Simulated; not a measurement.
**ZrH2: substituted relatives**

What happens to the structure of ZrH2 under Zr → Nb? Each swap replaces an element on all its sites; cell and atoms are relaxed again.

Computed with an electronic-structure code (DFT PBE, scalar-relativistic, plane waves, PAW, unless a step's input says otherwise).

## (1) The starting structure

It takes space group Fm-3m (No. 225, cubic). Conventional cell: a = 4.818 Å, b = 4.818 Å, c = 4.818 Å, α = 90.00°, β = 90.00°, γ = 90.00°. Zr (site symmetry m-3m) has 8 H at 2.09 Å as nearest neighbours. Around H (site symmetry -43m) lie 4 Zr at 2.09 Å.

Coordinates:

```cif
data_structure
_symmetry_space_group_name_H-M 'P 1'
_symmetry_Int_Tables_number 1
_cell_length_a 3.4072
_cell_length_b 3.4072
_cell_length_c 3.4072
_cell_angle_alpha 60.000
_cell_angle_beta 60.000
_cell_angle_gamma 60.000
_cell_volume 27.97
loop_
_atom_site_label
_atom_site_type_symbol
_atom_site_fract_x
_atom_site_fract_y
_atom_site_fract_z
_atom_site_occupancy
Zr1 Zr 0.00000 0.00000 0.00000 1
H1 H 0.75000 0.75000 0.75000 1
H2 H 0.25000 0.25000 0.25000 1
```

Source of the structure: the Materials Project (structure only).

## (2) A first look at the start

The input, input.yaml:

```yaml
crystal:
  lattice:
    - [0.0, 2.409225, 2.409225]
    - [2.409225, 0.0, 2.409225]
    - [2.409225, 2.409225, 0.0]
  atoms:
    - { symbol: Zr, position: [0.0, 0.0, 0.0] }
    - { symbol: H, position: [0.75, 0.75, 0.75] }
    - { symbol: H, position: [0.25, 0.25, 0.25] }
basis:
  ecutwfc: 420
kpoints:
  mp_grid: { grid: [6, 6, 6] }
hamiltonian:
  xc: pbe
scf:
  occupations: { method: gaussian, width: 0.1 }
output:
  forces: true
  stress: true
  eigenvalues: true
```

What it wrote (excerpt; [...] marks lines left out):

```text
[...]
SCF converged after 6 iterations
Free energy (F): -4217.289352 eV
[...]
E sigma→0 (E₀):  -4217.285051 eV
Entropy (-TS):   -0.008604 eV (-2.868 meV/atom)
Fermi energy:    12.702688 eV
[...]
--- Forces (eV/Å), atoms counted from 1 ---
  atom   1  Zr    -0.00000000    -0.00000000    -0.00000000
  atom   2  H     -0.00000000    -0.00000000     0.00000000
  atom   3  H     -0.00000000    -0.00000000     0.00000000
[...]
--- Stress (GPa, compression-positive) ---
       -0.929994      -0.000000       0.000000
        0.000000      -0.929994      -0.000000
        0.000000      -0.000000      -0.929994
  P = ⅓ Tr σ = -0.9300 GPa (-9.300 kbar)
--- Band table (eV; the first three rows and the last of 16) ---
  k-point 0: bands = ["-36.5961", "-14.3528", "-14.3528", "-14.3528", "3.0892", "11.2843", "12.4028", "12.4028", "12.4028", "14.9394", "14.9394"]
[...]
```

It took 0.64 s on 1 thread of an Arm CPU, shared host; peak memory 0.26 GiB.

Read-out: pressure -0.9 GPa, largest force 0.00 eV/Å, gap on this mesh none (metal). The gap decides the next run's mesh: 16×16×16 points.

## (3) The relaxation

Edit input.yaml of step 2 so:

```diff
@@ -12,3 +12,3 @@
 kpoints:
-  mp_grid: { grid: [6, 6, 6] }
+  mp_grid: { grid: [16, 16, 16] }
 hamiltonian:
@@ -21 +21,6 @@
   eigenvalues: true
+relax:
+  adjacent_minimum: "off"
+  f_tol: 0.005
+  max_steps: 80
+  cell: { stress_tol: 0.05 }
```

What it wrote:

```text
Warning: RAYON_NUM_THREADS=1 ignored (pool sized by the plan → 1); use --threads N
Engine: dft, aarch64-unknown-linux-gnu
Pseudopotentials: kind: paw
Pseudopotential: Zr, paw, valence charge 12, recommended cutoff 420 eV (normal), Zr.paw
Pseudopotential: H, paw, valence charge 1, recommended cutoff 420 eV (normal), H.paw
Functional definition: PBE
  parameter kappa = 0.804
  parameter beta = 0.06672455060314922
  exchange = pbe_x(kappa = kappa, mu = beta*pi^2/3)
  correlation = pbe_c(beta = beta)
Crystal: 3 atoms, lattice volume = 27.968 Å³
Basis set: ecut = 420 eV, 537 PW (Γ), exchange–correlation on 48×48×48 points (8 copies of the dense FFT grid, shifted against one another)
Bands: 11, of which v1, the nominal top of the filled ones, is band 7 counted from 1 (6 counted from 0)
Symmetry: 48 space group operations
Space group: Fm-3m (ITA 225), of the structure as read, at distance tolerance 3.0e-5 Å
k-points: 145 of 4096
Non-local potential: Zr, projectors of the file, l = 0: 3, l = 1: 2, l = 2: 2, l = 3: 2
Non-local potential: H, projectors of the file, l = 0: 2, l = 1: 1
PAW form: soft (Blöchl's): semilocal exchange-correlation on the pseudo side does not see the compensation charge
PAW one-centre angular grid: Zr, 590 points (default); XC on 64 Gauss nodes
PAW one-centre angular grid: H, 110 points (default); XC on 64 Gauss nodes
Initial density: superposition of atomic densities (neutral atoms: chi_scale 0, normalization atom), corrected by the library's trained network
Initial wavefunctions: pseudopotential atomic-orbital guess
Functional: x = pbe(κ = 0.804, μ = 0.2195149727645171), c = pbe(β = 0.06672455060314922)
SCF iter   1: F=—  HF=-4217.280699 eV  |F-HF|=—  |Δ(HF+E_count)|=         —  Δρ=2.42e-3  dr2=1.59e-3  ethr=1.77e-3  ⟨swp⟩=5.0  Hψ=8464  notcnv=0
preconditioner: auto → none  [metal: Δε(μ)=0.010 eV  Ē_g=7.704 eV  σ=0.100 eV  W_gap=0.06  n_scr=8 (ndim 8)  ℏωp=17.2 eV  f_vac=0.000  D(μ)=1.63/eV (n_scr^D=14)  sad-step TF]
SCF iter   2: F=—  HF=-4217.280681 eV  |F-HF|=—  |Δ(HF+E_count)|=   1.77e-5  Δρ=1.51e-3  dr2=7.05e-4  ethr=1.14e-5  ⟨swp⟩=1.8  Hψ=3019  notcnv=0
SCF iter   3: F=—  HF=-4217.280777 eV  |F-HF|=—  |Δ(HF+E_count)|=   9.61e-5  Δρ=2.68e-4  dr2=1.20e-5  ethr=5.04e-6  ⟨swp⟩=2.0  Hψ=1819  notcnv=0
SCF iter   4: F=—  HF=-4217.280786 eV  |F-HF|=—  |Δ(HF+E_count)|=   8.95e-6  Δρ=7.17e-5  dr2=1.52e-6  ethr=8.60e-8  ⟨swp⟩=2.0  Hψ=2626  notcnv=0
iter 5 did not close the SCF: its close was put off for the readings that it lacked (scf_convergence_deferred on its scf_iter line)
SCF iter   5: F=-4217.280787 eV  HF=-4217.280786 eV  |F-HF|=2.79e-7  |Δ(HF+E_count)|=   1.66e-7  Δρ=3.10e-5  dr2=7.11e-8  ethr=1.08e-8  ⟨swp⟩=2.1  Hψ=2420  notcnv=0
SCF iter   6: F=-4217.280787 eV  HF=-4217.280787 eV  |F-HF|=3.72e-9  |Δ(HF+E_count)|=   2.90e-7  Δρ=3.27e-6  dr2=7.19e-10  ethr=5.08e-10  ⟨swp⟩=2.0  Hψ=5829  notcnv=0
SCF 1 converged in 6 iterations: F = -4217.280787 eV  dr2 = 7.19e-10
relax step   1: F+E_penalty+E_count = -4217.28078671 eV  Δ(F+E_penalty+E_count) = +0.000e0 eV  max|allowed force component| = 1.446e-19 eV/Å  Δτ_max = 0.0000 Å  P = -0.872 GPa  Ω = 27.968 Å³  (6 SCF iters, dr2 threshold 1.00e-7 eV, accepted)
Crystal: 3 atoms, lattice volume = 27.415 Å³
Basis set: ecut = 420 eV, 531 PW (Γ), exchange–correlation on 48×48×48 points (8 copies of the dense FFT grid, shifted against one another)
Initial density: handed on by an earlier stage of this run
Initial wavefunctions: those handed on with the density
iter 1 solved again at ethr=7.68e-6 eV; its pass at ethr=3.10e-3 eV (dr2=1.07e-3 eV) is discarded
SCF iter   1: F=—  HF=-4217.280046 eV  |F-HF|=—  |Δ(HF+E_count)|=         —  Δρ=2.10e-3  dr2=1.02e-3  ethr=7.68e-6  ⟨swp⟩=1.8  Hψ=10615  notcnv=0
preconditioner: auto → none  [metal: Δε(μ)=0.010 eV  Ē_g=7.851 eV  σ=0.100 eV  W_gap=0.05  n_scr=8 (ndim 8)  ℏωp=17.4 eV  f_vac=0.000  D(μ)=1.60/eV (n_scr^D=14)]
SCF iter   2: F=—  HF=-4217.279681 eV  |F-HF|=—  |Δ(HF+E_count)|=   3.65e-4  Δρ=5.46e-4  dr2=6.10e-5  ethr=7.29e-6  ⟨swp⟩=2.0  Hψ=2054  notcnv=0
SCF iter   3: F=—  HF=-4217.279667 eV  |F-HF|=—  |Δ(HF+E_count)|=   1.33e-5  Δρ=1.10e-4  dr2=2.22e-6  ethr=4.36e-7  ⟨swp⟩=2.3  Hψ=2035  notcnv=0
SCF iter   4: F=-4217.279667 eV  HF=-4217.279667 eV  |F-HF|=3.41e-8  |Δ(HF+E_count)|=   3.12e-7  Δρ=1.65e-5  dr2=3.04e-8  ethr=2.14e-9  ⟨swp⟩=5.5  Hψ=7678  notcnv=0
SCF 2 converged in 4 iterations: F = -4217.279667 eV  dr2 = 3.04e-8
relax step   2: F+E_penalty+E_count = -4217.27966701 eV  Δ(F+E_penalty+E_count) = +1.120e-3 eV  max|allowed force component| = 1.301e-18 eV/Å  Δτ_max = 0.0000 Å  P = +1.844 GPa  Ω = 27.415 Å³  energy of the carried Pulay correction = +4.812e-4 eV  (4 SCF iters, dr2 threshold 3.00e-7 eV, rejected (line search))
Crystal: 3 atoms, lattice volume = 27.788 Å³
iter 1 solved again at ethr=3.61e-6 eV; its pass at ethr=3.10e-3 eV (dr2=5.05e-4 eV) is discarded
SCF iter   1: F=—  HF=-4217.281623 eV  |F-HF|=—  |Δ(HF+E_count)|=         —  Δρ=1.43e-3  dr2=4.87e-4  ethr=3.61e-6  ⟨swp⟩=1.9  Hψ=10591  notcnv=0
preconditioner: auto → none  [metal: Δε(μ)=0.010 eV  Ē_g=7.740 eV  σ=0.100 eV  W_gap=0.06  n_scr=8 (ndim 8)  ℏωp=17.3 eV  f_vac=0.000  D(μ)=1.63/eV (n_scr^D=14)]
SCF iter   2: F=—  HF=-4217.281447 eV  |F-HF|=—  |Δ(HF+E_count)|=   1.75e-4  Δρ=3.67e-4  dr2=2.84e-5  ethr=3.48e-6  ⟨swp⟩=2.0  Hψ=2040  notcnv=0
SCF iter   3: F=—  HF=-4217.281445 eV  |F-HF|=—  |Δ(HF+E_count)|=   2.71e-6  Δρ=7.42e-5  dr2=1.05e-6  ethr=2.03e-7  ⟨swp⟩=2.2  Hψ=2007  notcnv=0
SCF iter   4: F=—  HF=-4217.281445 eV  |F-HF|=—  |Δ(HF+E_count)|=   3.67e-7  Δρ=1.06e-5  dr2=1.27e-8  ethr=7.49e-9  ⟨swp⟩=2.0  Hψ=1905  notcnv=0
SCF iter   5: F=—  HF=-4217.281445 eV  |F-HF|=—  |Δ(HF+E_count)|=   1.35e-8  Δρ=9.37e-7  dr2=9.37e-11  ethr=9.04e-11  ⟨swp⟩=2.1  Hψ=2281  notcnv=0
SCF iter   6: F=-4217.281445 eV  HF=-4217.281445 eV  |F-HF|=1.82e-12  |Δ(HF+E_count)|=    0.00e0  Δρ=2.48e-7  dr2=6.94e-12  ethr=1.00e-12  ⟨swp⟩=5.6  Hψ=6445  notcnv=0
SCF 3 converged in 6 iterations: F = -4217.281445 eV  dr2 = 6.94e-12
relax step   3: F+E_penalty+E_count = -4217.28144495 eV  Δ(F+E_penalty+E_count) = -6.582e-4 eV  max|allowed force component| = 4.819e-19 eV/Å  Δτ_max = 0.0000 Å  P = -0.017 GPa  Ω = 27.788 Å³  energy of the carried Pulay correction = +1.556e-4 eV  (6 SCF iters, accepted)
Initial wavefunctions: pseudopotential atomic-orbital guess (no wavefunctions were taken with the density)
iter 1 solved again at ethr=2.49e-8 eV; its pass at ethr=3.10e-3 eV (dr2=3.49e-6 eV) is discarded
SCF iter   1: F=—  HF=-4217.281286 eV  |F-HF|=—  |Δ(HF+E_count)|=         —  Δρ=1.85e-5  dr2=1.11e-8  ethr=2.49e-8  ⟨swp⟩=3.4  Hψ=13416  notcnv=0
preconditioner: auto → none  [metal: Δε(μ)=0.010 eV  Ē_g=7.751 eV  σ=0.100 eV  W_gap=0.06  n_scr=8 (ndim 8)  ℏωp=17.3 eV  f_vac=0.000  D(μ)=1.62/eV (n_scr^D=14)]
SCF iter   2: F=—  HF=-4217.281292 eV  |F-HF|=—  |Δ(HF+E_count)|=   6.39e-6  Δρ=9.27e-6  dr2=2.36e-9  ethr=7.94e-11  ⟨swp⟩=2.4  Hψ=2657  notcnv=0
SCF iter   3: F=—  HF=-4217.281292 eV  |F-HF|=—  |Δ(HF+E_count)|=   1.29e-8  Δρ=1.76e-6  dr2=2.16e-10  ethr=1.69e-11  ⟨swp⟩=2.0  Hψ=2059  notcnv=0
SCF iter   4: F=-4217.281292 eV  HF=-4217.281292 eV  |F-HF|=3.64e-12  |Δ(HF+E_count)|=  3.72e-10  Δρ=1.57e-7  dr2=2.34e-12  ethr=1.00e-12  ⟨swp⟩=3.9  Hψ=7152  notcnv=0
SCF 4 converged in 4 iterations: F = -4217.281292 eV  dr2 = 2.34e-12
relax step   4: F+E_penalty+E_count = -4217.28129210 eV  Δ(F+E_penalty+E_count) = +1.529e-4 eV  max|allowed force component| = 1.831e-18 eV/Å  Δτ_max = 0.0000 Å  P = -0.021 GPa  Ω = 27.788 Å³  stress off target by 2.06e-2 GPa  SCF on the basis re-selected at this cell (its energy is not comparable with the rows above)  (4 SCF iters)
basis re-selected at this cell: Δ(F+E_penalty+E_count) = +1.529e-4 eV, ΔP = -0.003 GPa vs the last step (what re-selecting the basis moved, of the pressure what is left beyond the Pulay correction that the steps carried, after the strain that the cell walked since its last selection, with what the two solves' SCF thresholds leave and, on support functions, any second-order correction that the steps lacked; it is no measure of the basis error at this ecutwfc). This SCF's stress stands 2.06e-2 GPa from its target on what of the cell is left free (relax.cell.stress_tol is 5.00e-2 GPa) and its largest allowed force component is 1.83e-18 eV/Å (relax.f_tol is 5.00e-3 eV/Å): within both
SCF converged after 4 iterations
Free energy (F): -4217.281292 eV
Harris-Foulkes:  -4217.281292 eV  (|F-HF|=3.64e-12)
Internal energy: -4217.273174 eV  (E = F + TS)
E sigma→0 (E₀):  -4217.277233 eV
Entropy (-TS):   -0.008118 eV (-2.706 meV/atom)
Fermi energy:    12.826732 eV
--- Per-component energies (eV) ---
  E_band       = -109.765442
  E_kinetic    = 362.679606
  E_local      = -668.325961  (includes V_loc(G=0)·N_el)
  E_nonlocal   = 81.891289
  E_hartree    = 205.876209
  E_xc         = -181.274486
  E_vxc        = -216.434799  (∫ρ·V_xc dr)
  E_paw        = -2954.840228  (= ΣΔE_a)
  E_vpaw       = -81.325298  (= ΣTr[D̂ρ^β])
  E_aug_tail   = -0.002666  (compensation charges beyond the density's cutoff)
  E_ewald      = -1063.276935
  E_smearing   = -0.008118  (= −TS)
  E_closure    = 0.000000  (closes the sum)
  Σ components = -4217.281292   (vs F -4217.281292, Δ=0.00e0)
--- Forces (eV/Å), atoms counted from 1 ---
  atom   1  Zr     0.00000000    -0.00000000    -0.00000000
  atom   2  H      0.00000000    -0.00000000     0.00000000
  atom   3  H     -0.00000000     0.00000000    -0.00000000
  max |Σ_I F_I| component: 5.78e-19 eV/Å
--- Stress (GPa, compression-positive) ---
       -0.020597      -0.000000      -0.000000
       -0.000000      -0.020597      -0.000000
       -0.000000      -0.000000      -0.020597
  P = ⅓ Tr σ = -0.0206 GPa (-0.206 kbar)
--- Band table (eV; the first three rows and the last of 145) ---
  k-point 0: bands = ["-36.4788", "-14.2319", "-14.2319", "-14.2319", "3.1547", "11.3715", "12.4972", "12.4972", "12.4972", "15.0567", "15.0567"]
  k-point 1: bands = ["-36.4759", "-14.2585", "-14.2350", "-14.2350", "3.2522", "10.6797", "12.5490", "12.5490", "13.3084", "15.0058", "15.0058"]
  k-point 2: bands = ["-36.4676", "-14.3336", "-14.2440", "-14.2440", "3.5319", "9.7620", "12.6841", "12.6841", "14.5675", "14.8941", "14.8941"]
  k-point 144: bands = ["-36.3763", "-14.6671", "-14.6671", "-14.4554", "7.1133", "7.1133", "10.5605", "13.8820", "16.6637", "18.0476", "18.0476"]
--- Relaxed structure (3 steps of the walk, 2 accepted, 1 SCFs on fresh bases) ---
  F+E_penalty+E_count = -4217.28129210 eV   max|allowed force component| = 1.831e-18 eV/Å   (the final SCF, on the basis selected at the relaxed cell)
  cell:  # Å, volume = 27.7879 Å³
    - [4.936141656867602e-35, 2.404040848350729, 2.404040848350729]
    - [2.404040848350729, -7.643058049343387e-35, 2.404040848350729]
    - [2.404040848350729, 2.404040848350729, 2.388455640419808e-35]
  atoms:
    - { symbol: Zr, position: [3.611863917935071e-35, -2.9461325161542917e-35, -2.3615032460562517e-35] }
    - { symbol: H, position: [0.7500000000000001, 0.7500000000000001, 0.7500000000000001] }
    - { symbol: H, position: [0.25, 0.25, 0.25] }
```

Wall time 12 s (1 thread of an Arm CPU, shared host); peak memory 0.34 GiB.

Step by step:

```
step  E - E(step 1) (eV/cell)  largest force component (eV/Å)  pressure (GPa)  volume (Å³)
   1                   0.0000                          0.0000           -0.87        27.97
   2                   0.0011                          0.0000            1.84        27.41
   3                  -0.0007                          0.0000           -0.02        27.79
   4                  -0.0005                          0.0000           -0.02        27.79
```

Step 1 is the start. Step 4 repeats the geometry before it on a plane-wave basis chosen anew for that cell, so its energy need not be comparable with the rows above. The walk judges its steps with a correction for the finite basis (Pulay term) that this column leaves out, so accepted steps can climb here and lower ones be refused.

Lengths and angles in the start's conventional setting:

|  | before | after | change |
| --- | --- | --- | --- |
| a (Å) | 4.818 | 4.808 | -0.2 % |
| b (Å) | 4.818 | 4.808 | -0.2 % |
| c (Å) | 4.818 | 4.808 | -0.2 % |
| volume (Å³/atom) | 9.32 | 9.26 | -0.6 % |
| shortest distance (Å) | 2.086 | 2.082 | -0.2 % |
| space group (0.01 Å) | Fm-3m | Fm-3m | same |

Forces and stress were held to the start's 48 operations: a distortion of lower symmetry was not tested.

## (4) Zr → Nb: the starting cell

The start of NbH2: fractional positions of relaxed ZrH2, cell scaled by 0.972, a guess from tabulated radii.

## (5) Quick check of gap, pressure and forces (NbH2)

The input, input.yaml:

```yaml
crystal:
  lattice:
    - [0.0, 2.3359920692, 2.3359920692]
    - [2.3359920692, 0.0, 2.3359920692]
    - [2.3359920692, 2.3359920692, 0.0]
  atoms:
    - { symbol: Nb, position: [0.0, 0.0, 0.0] }
    - { symbol: H, position: [0.75, 0.75, 0.75] }
    - { symbol: H, position: [0.25, 0.25, 0.25] }
basis:
  ecutwfc: 420
kpoints:
  mp_grid: { grid: [6, 6, 6] }
hamiltonian:
  xc: pbe
scf:
  occupations: { method: gaussian, width: 0.1 }
output:
  forces: true
  stress: true
  eigenvalues: true
```

What it wrote (excerpt; [...] marks lines left out):

```text
Warning: RAYON_NUM_THREADS=1 ignored (pool sized by the plan → 1); use --threads N
[...]
[... 1 set-up line as earlier in the session ...]
Pseudopotential: Nb, paw, valence charge 13, recommended cutoff 420 eV (normal), Nb.paw
[... 2 set-up lines as earlier in the session ...]
[...]
Crystal: 3 atoms, lattice volume = 25.494 Å³
[...]
  atom   2  H      0.00000000     0.00000000    -0.00000000
  atom   3  H      0.00000000     0.00000000    -0.00000000
[...]
--- Stress (GPa, compression-positive) ---
      -11.456289      -0.000000       0.000000
       -0.000000     -11.456289      -0.000000
       -0.000000       0.000000     -11.456289
  P = ⅓ Tr σ = -11.4563 GPa (-114.563 kbar)
--- Band table (eV; the first three rows and the last of 16) ---
  k-point 0: bands = ["-41.5765", "-17.4014", "-17.4014", "-17.4014", "3.6416", "12.7007", "12.7007", "12.7007", "12.8071", "15.0571", "15.0571", "25.6901"]
[...]
```

Wall time 0.63 s (1 thread of an Arm CPU, shared host); peak memory 0.25 GiB.

The probe gives pressure -11.5 GPa, largest force 0.00 eV/Å, gap on this mesh none (metal). With stress or forces this large, a rough relaxation on a coarse mesh goes ahead of the careful one.

(Continued in part 2 of 3.)
